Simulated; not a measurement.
# ScZn: stress in a strained cell

ScZn is deformed so: equal xx and yy strain of -2 %. What stress and forces result, by LAPW, PAW and all-electron datasets made for the crystal?

Method: DFT PBEsol, scalar-relativistic.

**1. The system as given**

The structure is cubic, space group Pm-3m (No. 221). The conventional cell has a = 3.350 Å, b = 3.350 Å, c = 3.350 Å, α = 90.00°, β = 90.00°, γ = 90.00°. Around Sc (site symmetry m-3m) lie 8 Zn at 2.90 Å. Zn (site symmetry m-3m) has 8 Sc at 2.90 Å as nearest neighbours.

Coordinates:

```cif
data_structure
_symmetry_space_group_name_H-M 'P 1'
_symmetry_Int_Tables_number 1
_cell_length_a 3.3500
_cell_length_b 3.3500
_cell_length_c 3.3500
_cell_angle_alpha 90.000
_cell_angle_beta 90.000
_cell_angle_gamma 90.000
_cell_volume 37.60
loop_
_atom_site_label
_atom_site_type_symbol
_atom_site_fract_x
_atom_site_fract_y
_atom_site_fract_z
_atom_site_occupancy
Sc1 Sc 0.00000 0.00000 0.00000 1
Zn1 Zn 0.50000 0.50000 0.50000 1
```

Atoms are numbered in the order of the input: Sc1, Zn2.

**2. The deformed structure**

Space group Pm-3m before, P4/mmm after.

**3. Full-potential LAPW**

The input, input.yaml:

```yaml
crystal:
  lattice:
    - [3.283, 0.0, 0.0]
    - [0.0, 3.283, 0.0]
    - [0.0, 0.0, 3.35]
  atoms:
    - { symbol: Sc, position: [0.0, 0.0, 0.0] }
    - { symbol: Zn, position: [0.5, 0.5, 0.5] }
kpoints:
  mp_grid: { grid: [10, 10, 10] }
  band_path:
    path:
      - [0.0, 0.0, 0.0]
      - [0.0, 0.5, 0.0]
      - [0.5, 0.5, 0.0]
      - [0.0, 0.0, 0.0]
      - [0.0, 0.0, 0.5]
      - [0.0, 0.5, 0.5]
      - [0.5, 0.5, 0.5]
      - [0.0, 0.0, 0.5]
      - [0.0, 0.5, 0.0]
    npoints: 5
scf:
  occupations: { method: fermi_dirac, width: 0.03 }
hamiltonian:
  xc: pbesol
  pseudopotentials: { kind: all_electron, lapw: { basis_error: 0.0005 } }
output:
  forces: true
  stress: true
  eigenvalues: true
```

Command:

```console
> dft run input.yaml --threads 1 --pin off --max-ram 3072MiB --backend cpu --events-out ev --progress --plain --runs-dir out
```

What it wrote:

```text
LAPW: plane waves up to 7.900 Å⁻¹, error target 5.0e-4 eV per atom; small_component_spin mean_spin; Sc in spheres of 1.424 Å, 11 of its electrons in bands, Dirac shells []; Zn in spheres of 1.439 Å, 20 of its electrons in bands, Dirac shells []
Engine: dft
Pseudopotentials: kind: all_electron
Pseudopotential: Sc, LAPW, valence charge 11, Koelling and Harmon's equation, gaussian nucleus
Pseudopotential: Zn, LAPW, valence charge 20, Koelling and Harmon's equation, gaussian nucleus
Functional definition: PBEsol
  exchange = pbesol_x
  correlation = pbesol_c
Crystal: 2 atoms, lattice volume = 36.107 Å³
Basis set: ecut = 237.79088484036484 eV, 305 PW (Γ), exchange–correlation at level 2
Bands: 20, of which v1, the nominal top of the filled ones, is band 16 counted from 1 (15 counted from 0)
Symmetry: 16 space group operations
Space group: P4/mmm (ITA 123), of the structure as read, at distance tolerance 3.3e-5 Å
k-points: 126 of 1000
Non-local potential: Sc, projectors of the file, none
Non-local potential: Zn, projectors of the file, none
Initial density: superposition of atomic densities (chi_scale 0.1, normalization cell, long waves kept (reshape's long-wave potential 0.00 eV rms))
Initial wavefunctions: plane waves of lowest kinetic energy (no species holds an atomic orbital)
Functional: x = pbesol(κ = 0.804, μ = 0.12345679012345678), c = pbesol(β = 0.046)
iter 1 solved again at ethr=2.05e-4 eV; its pass at ethr=1.00e-1 eV (dr2=6.36e-2 eV) is discarded
SCF iter   1: F=—  HF=-69607.195916 eV  |F-HF|=—  |Δ(HF+E_count)|=         —  Δρ=1.62e-2  dr2=6.40e-2  ethr=2.05e-4  ⟨swp⟩=3.0  Hψ=17411  notcnv=0
preconditioner: auto → none  [metal: Δε(μ)=0.021 eV  Ē_g=13.542 eV  σ=0.030 eV  W_gap=0.17  n_scr=6 (ndim 8)  ℏωp=28.3 eV  f_vac=0.000  D(μ)=1.89/eV (n_scr^D=18)  sad-step TF]
SCF iter   2: F=—  HF=-69607.143446 eV  |F-HF|=—  |Δ(HF+E_count)|=   5.25e-2  Δρ=1.02e-2  dr2=7.16e-2  ethr=2.05e-4  ⟨swp⟩=3.0  Hψ=8770  notcnv=0  defer=1
SCF iter   3: F=—  HF=-69606.818292 eV  |F-HF|=—  |Δ(HF+E_count)|=   3.25e-1  Δρ=5.03e-3  dr2=6.94e-3  ethr=2.05e-4  ⟨swp⟩=3.0  Hψ=8329  notcnv=0
SCF iter   4: F=—  HF=-69606.812526 eV  |F-HF|=—  |Δ(HF+E_count)|=   5.77e-3  Δρ=2.18e-3  dr2=1.97e-3  ethr=2.24e-5  ⟨swp⟩=2.0  Hψ=7417  notcnv=0
iter 5 solved again at ethr=1.71e-7 eV; its pass at ethr=6.36e-6 eV (dr2=5.31e-5 eV) is discarded
SCF iter   5: F=—  HF=-69606.811919 eV  |F-HF|=—  |Δ(HF+E_count)|=   6.07e-4  Δρ=4.42e-4  dr2=5.31e-5  ethr=1.71e-7  ⟨swp⟩=2.0  Hψ=12437  notcnv=0
SCF iter   6: F=—  HF=-69606.811923 eV  |F-HF|=—  |Δ(HF+E_count)|=   4.05e-6  Δρ=9.65e-5  dr2=6.63e-6  ethr=1.71e-7  ⟨swp⟩=2.1  Hψ=7423  notcnv=0
SCF iter   7: F=—  HF=-69606.811905 eV  |F-HF|=—  |Δ(HF+E_count)|=   1.75e-5  Δρ=9.13e-6  dr2=2.88e-8  ethr=2.14e-8  ⟨swp⟩=2.8  Hψ=7545  notcnv=0
SCF iter   8: F=-69606.811905 eV  HF=-69606.811905 eV  |F-HF|=1.28e-9  |Δ(HF+E_count)|=   8.00e-9  Δρ=1.94e-6  dr2=1.24e-9  ethr=9.30e-11  ⟨swp⟩=2.9  Hψ=7958  notcnv=0
SCF 1 converged in 8 iterations: F = -69606.811905 eV  dr2 = 1.24e-9
NSCF: frozen V_eff on 41 k-points
SCF converged after 8 iterations
Free energy (F): -69606.811905 eV
Harris-Foulkes:  -69606.811905 eV  (|F-HF|=1.28e-9)
Internal energy: -69606.805295 eV  (E = F + TS)
E sigma→0 (E₀):  -69606.808600 eV
Entropy (-TS):   -0.006611 eV (-3.305 meV/atom)
Fermi energy:    12.331971 eV
--- Per-component energies (eV) ---
  E_band       = -698.320341
  E_kinetic    = 70678.159937
  E_xc         = -2950.226809
  E_electrostatic = -137334.738423  (all electrons and nuclei)
  E_smearing   = -0.006611  (= −TS)
  E_closure    = 0.000000  (closes the sum)
  E_atoms      = -69599.539109  (free atoms, spherical and without spin; not in F)
  Σ components = -69606.811905   (vs F -69606.811905, Δ=0.00e0)
  Basis errors (estimates in eV, not in F): energy 1.0e-4 per atom: plane waves 8.0e-5 (4.1e-5 summed), levels above the bands 1.1e-58, relativity 4.3e-9, radial functions 2.0e-5, core shells 2.4e-7; eigenvalues (radial functions only) 1.1e-6; not estimated: angular momenta, meshes, grids; target (lapw.basis_error) 5.0e-4; muffin-tin radii Sc 1.424 Å, Zn 1.439 Å
--- Forces (eV/Å), atoms counted from 1 ---
  atom   1  Sc    -0.00000000     0.00000000     0.00000000
  atom   2  Zn    -0.00000000     0.00000000     0.00000000
  max |Σ_I F_I| component: 1.07e-29 eV/Å
--- Stress (GPa, compression-positive) ---
        0.121645       0.000000       0.000000
        0.000000       0.121645       0.000000
        0.000000       0.000000      -0.992905
  P = ⅓ Tr σ = -0.2499 GPa (-2.499 kbar)
--- Band table (eV; the first three rows and the last of 126) ---
  k-point 0: bands = ["-113.3125", "-67.6212", "-67.6191", "-67.6191", "-37.0345", "-15.6738", "-15.6591", "-15.6591", "4.5441", "5.1575", "5.1613", "5.4816", "5.4816", "5.4978", "12.3968", "12.4091", "15.3538", "15.3538", "15.4190", "17.5387"]
  k-point 1: bands = ["-113.3125", "-67.6213", "-67.6191", "-67.6191", "-37.0330", "-15.6918", "-15.6576", "-15.6576", "4.6920", "5.1665", "5.1880", "5.4758", "5.4758", "5.5005", "12.3258", "12.4173", "15.0771", "15.0771", "15.4202", "16.9606"]
  k-point 2: bands = ["-113.3125", "-67.6215", "-67.6191", "-67.6191", "-37.0290", "-15.7389", "-15.6539", "-15.6539", "5.0677", "5.1901", "5.3202", "5.4610", "5.4610", "5.5076", "11.8943", "12.4729", "14.5481", "14.5481", "15.4234", "16.1377"]
  k-point 125: bands = ["-113.3124", "-67.6218", "-67.6200", "-67.6200", "-36.9805", "-15.8263", "-15.8263", "-15.8008", "5.2627", "5.2715", "5.2715", "5.6731", "5.6901", "10.5337", "10.5706", "10.5706", "13.2279", "16.1525", "16.2399", "17.5111"]
```

Run time: 28 s. Hardware: 1 thread of Arm Neoverse V1, shared host; peak memory 0.48 GiB.

Read from it: pressure -0.25 GPa; no gap.

**4. PAW on the default files**

The input, input.yaml:

```yaml
crystal:
  lattice:
    - [3.283, 0.0, 0.0]
    - [0.0, 3.283, 0.0]
    - [0.0, 0.0, 3.35]
  atoms:
    - { symbol: Sc, position: [0.0, 0.0, 0.0] }
    - { symbol: Zn, position: [0.5, 0.5, 0.5] }
kpoints:
  mp_grid: { grid: [10, 10, 10] }
scf:
  occupations: { method: fermi_dirac, width: 0.03 }
hamiltonian:
  xc: pbesol
  pseudopotentials: { kind: paw }
output:
  forces: true
  stress: true
  eigenvalues: true
  efg: { contact_densities: true }
  write_density: true
  write_potential: true
  elf: true
  volumetric_format: npy
```

Command:

```console
> dft run input.yaml --threads 1 --pin off --max-ram 3072MiB --backend cpu --events-out ev --progress --plain --runs-dir out
```

What it wrote:

```text
[... 1 set-up line as earlier in the session ...]
Pseudopotentials: kind: paw
Pseudopotential: Sc, paw, valence charge 11, recommended cutoff 420 eV (normal)
Pseudopotential: Zn, paw, valence charge 12, recommended cutoff 420 eV (normal)
[... 3 set-up lines as earlier in the session ...]
Crystal: 2 atoms, lattice volume = 36.107 Å³
Basis set: ecut = 420 eV, 739 PW (Γ), exchange–correlation on 48×48×48 points (8 copies of the dense FFT grid, shifted against one another)
Bands: 16, of which v1, the nominal top of the filled ones, is band 12 counted from 1 (11 counted from 0)
[... 2 set-up lines as earlier in the session ...]
k-points: 126 of 1000
Non-local potential: Sc, projectors of the file, l = 0: 3, l = 1: 2, l = 2: 3, l = 3: 1
Non-local potential: Zn, projectors of the file, l = 0: 2, l = 1: 2, l = 2: 3, l = 3: 1
PAW form: soft (Blöchl's): semilocal exchange-correlation on the pseudo side does not see the compensation charge
PAW frozen core: Sc, regenerated for the run's functional, and the local potential with it (the file was generated under x = pbe(κ = 0.804, μ = 0.2195149727645171), c = pbe(β = 0.06672455060314922))
PAW frozen core: Zn, regenerated for the run's functional, and the local potential with it (the file was generated under x = pbe(κ = 0.804, μ = 0.2195149727645171), c = pbe(β = 0.06672455060314922))
PAW one-centre angular grid: Sc, 590 points (default); XC on 64 Gauss nodes
PAW one-centre angular grid: Zn, 590 points (default); XC on 64 Gauss nodes
Initial density: superposition of atomic densities (neutral atoms: chi_scale 0, normalization atom), corrected by the library's trained network
Initial wavefunctions: pseudopotential atomic-orbital guess
[... 1 set-up line as earlier in the session ...]
SCF iter   1: F=—  HF=-5393.052030 eV  |F-HF|=—  |Δ(HF+E_count)|=         —  Δρ=5.74e-3  dr2=1.45e-2  ethr=1.77e-3  ⟨swp⟩=5.4  Hψ=9313  notcnv=0
preconditioner: auto → none  [metal: Δε(μ)=0.022 eV  Ē_g=14.265 eV  σ=0.030 eV  W_gap=0.18  n_scr=6 (ndim 8)  ℏωp=28.3 eV  f_vac=0.000  D(μ)=1.99/eV (n_scr^D=18)  sad-step TF]
SCF iter   2: F=—  HF=-5393.047497 eV  |F-HF|=—  |Δ(HF+E_count)|=   4.53e-3  Δρ=2.22e-3  dr2=2.29e-3  ethr=6.31e-5  ⟨swp⟩=2.1  Hψ=3672  notcnv=0
SCF iter   3: F=—  HF=-5393.047013 eV  |F-HF|=—  |Δ(HF+E_count)|=   4.85e-4  Δρ=1.26e-3  dr2=4.96e-4  ethr=9.97e-6  ⟨swp⟩=2.0  Hψ=3738  notcnv=0
SCF iter   4: F=—  HF=-5393.046888 eV  |F-HF|=—  |Δ(HF+E_count)|=   1.24e-4  Δρ=5.47e-4  dr2=5.85e-5  ethr=2.16e-6  ⟨swp⟩=2.0  Hψ=3180  notcnv=0
SCF iter   5: F=—  HF=-5393.046851 eV  |F-HF|=—  |Δ(HF+E_count)|=   3.71e-5  Δρ=1.79e-4  dr2=7.14e-6  ethr=2.54e-7  ⟨swp⟩=2.0  Hψ=2656  notcnv=0
SCF iter   6: F=—  HF=-5393.046850 eV  |F-HF|=—  |Δ(HF+E_count)|=   1.01e-6  Δρ=3.51e-5  dr2=2.41e-7  ethr=3.10e-8  ⟨swp⟩=2.0  Hψ=2862  notcnv=0
SCF iter   7: F=-5393.046850 eV  HF=-5393.046850 eV  |F-HF|=2.46e-9  |Δ(HF+E_count)|=   1.39e-8  Δρ=4.48e-6  dr2=4.03e-9  ethr=4.35e-10  ⟨swp⟩=8.2  Hψ=12855  notcnv=0
SCF 1 converged in 7 iterations: F = -5393.046850 eV  dr2 = 4.03e-9
SCF converged after 7 iterations
Free energy (F): -5393.046850 eV
Harris-Foulkes:  -5393.046850 eV  (|F-HF|=2.46e-9)
Internal energy: -5393.040252 eV  (E = F + TS)
E sigma→0 (E₀):  -5393.043551 eV
Entropy (-TS):   -0.006598 eV (-3.299 meV/atom)
Fermi energy:    10.928445 eV
--- Per-component energies (eV) ---
  E_band       = -98.422154
  E_kinetic    = 393.187054
  E_local      = -2346.616930  (includes V_loc(G=0)·N_el)
  E_nonlocal   = 692.252238
  E_hartree    = 923.953325
  E_xc         = -241.002042
  E_vxc        = -183.547383  (∫ρ·V_xc dr)
  E_paw        = -2716.714408  (= ΣΔE_a)
  E_vpaw       = -501.600331  (= ΣTr[D̂ρ^β])
  E_aug_tail   = -0.000328  (compensation charges beyond the density's cutoff)
  E_ewald      = -2099.025542
  E_core_change = 0.926380  (= ΣΔE_core)
  E_smearing   = -0.006598  (= −TS)
  E_closure    = 0.000000  (closes the sum)
  Σ components = -5393.046850   (vs F -5393.046850, Δ=0.00e0)
--- Forces (eV/Å), atoms counted from 1 ---
  atom   1  Sc    -0.00000000     0.00000000     0.00000000
  atom   2  Zn     0.00000000    -0.00000000    -0.00000000
  max |Σ_I F_I| component: 4.83e-29 eV/Å
--- Stress (GPa, compression-positive) ---
        0.122545       0.000000       0.000000
        0.000000       0.122545       0.000000
        0.000000       0.000000      -0.994118
  P = ⅓ Tr σ = -0.2497 GPa (-2.497 kbar)
--- PAW observables at the nuclei: V_zz in 10²¹ V/m², potentials from the cell's mean, atoms counted from 1 ---
  atom   1  Sc V_zz =    -0.023833   η = 0.0000   by run symmetry: allowed
            electrostatic potential = -2370.894342 V   contact ρ = 48428.622969 e/Å³
  atom   2  Zn V_zz =    -0.030662   η = 0.0000   by run symmetry: allowed
            electrostatic potential = -3945.325688 V   contact ρ = 166291.323694 e/Å³
--- Band table (eV; the first three rows and the last of 126) ---
  k-point 0: bands = ["-38.4355", "-17.0770", "-17.0623", "-17.0623", "3.1417", "3.7377", "3.7415", "4.0599", "4.0599", "4.0762", "10.9934", "11.0056", "13.9515", "13.9515", "14.0168", "16.1353"]
  k-point 1: bands = ["-38.4340", "-17.0951", "-17.0609", "-17.0609", "3.2894", "3.7467", "3.7682", "4.0542", "4.0542", "4.0789", "10.9223", "11.0139", "13.6747", "13.6747", "14.0180", "15.5575"]
  k-point 2: bands = ["-38.4301", "-17.1422", "-17.0571", "-17.0571", "3.6602", "3.7701", "3.9049", "4.0394", "4.0394", "4.0859", "10.4905", "11.0695", "13.1454", "13.1454", "14.0211", "14.7352"]
  k-point 125: bands = ["-38.3815", "-17.2295", "-17.2295", "-17.2040", "3.8420", "3.8507", "3.8507", "4.2512", "4.2683", "9.1309", "9.1679", "9.1679", "11.8280", "14.7509", "14.8384", "16.1061"]
```

Run time: 7.5 s. Hardware: 1 thread of Arm Neoverse V1, shared host; peak memory 0.41 GiB.

Read from it: pressure -0.25 GPa; no gap; Vzz Sc1 -0.02 (η = 0.00), Zn2 -0.03 (η = 0.00) (10²¹ V/m²).

Density in a lattice plane of the grid's cell (edges 3.28 and 3.35 Å, at 0.000 of the third edge), which holds Sc.

Ten even steps from '0' (0.10 e/Å³) to '9' (7.40 e/Å³):
```
998742100000000000124789
887531000000000000013578
554321000000000000012345
322100000000000000000122
110000000000000000000001
000000000000000000000000
000000000000000000000000
000000000000000000000000
000000000000000000000000
000000000000000000000000
000000000000000000000000
000000000000000000000000
000000000000000000000000
000000000000000000000000
110000000000000000000001
322100000000000000000122
554321000000000000012345
887531000000000000013578
998742100000000000124789
999752100000000000125799
```
Columns run along the first of these edges and rows up along the second, over one cell in 24 and 20 even steps from the bottom left corner. Atoms in the plane (fractional): Sc at (0.00, 0.00).

ELF in the same plane.

Ten even steps from ' ' (0.00) to '@' (0.73):
```
..--**%%@@@@**::......::::::......::**@@@@%%**--
**##%%@@@@%%++::......::::::......::++%%@@@@%%##
@@@@@@@@%%**--......::------::......--**%%@@@@@@
@@@@%%##++--::....::--======--::....::--++##%%@@
****++==::......::--==++++++==--::......::==++**
::::..........::--++++******++++--::..........::
      ....::--==++**************++==--::....    
........::--==++******************++==--::......
..::::----==++**********************++==----::::
::::::--==++++**********************++++==--::::
..::::----==++**********************++==----::::
........::--==++******************++==--::......
      ....::--==++**************++==--::....    
::::..........::--++++******++++--::..........::
****++==::......::--==++++++==--::......::==++**
@@@@%%##++--::....::--======--::....::--++##%%@@
@@@@@@@@%%**--......::------::......--**%%@@@@@@
**##%%@@@@%%++::......::::::......::++%%@@@@%%##
..--**%%@@@@**::......::::::......::**@@@@%%**--
  ..==##@@@@##--..  ....::....  ..--##@@@@##==..
```
Columns run along the first of these edges and rows up along the second, over one cell in 24 and 20 even steps from the bottom left corner. Atoms in the plane (fractional): Sc at (0.00, 0.00).

Both are smooth fields of the valence electrons: close to the nuclei they are not physical.

Maxima of ELF outside the ion cores: 0.53 between the atoms, 1.7 Å from Zn; 0.51 on the Zn–Zn line, 1.7 Å from Zn.

[end of part 1 of 2]
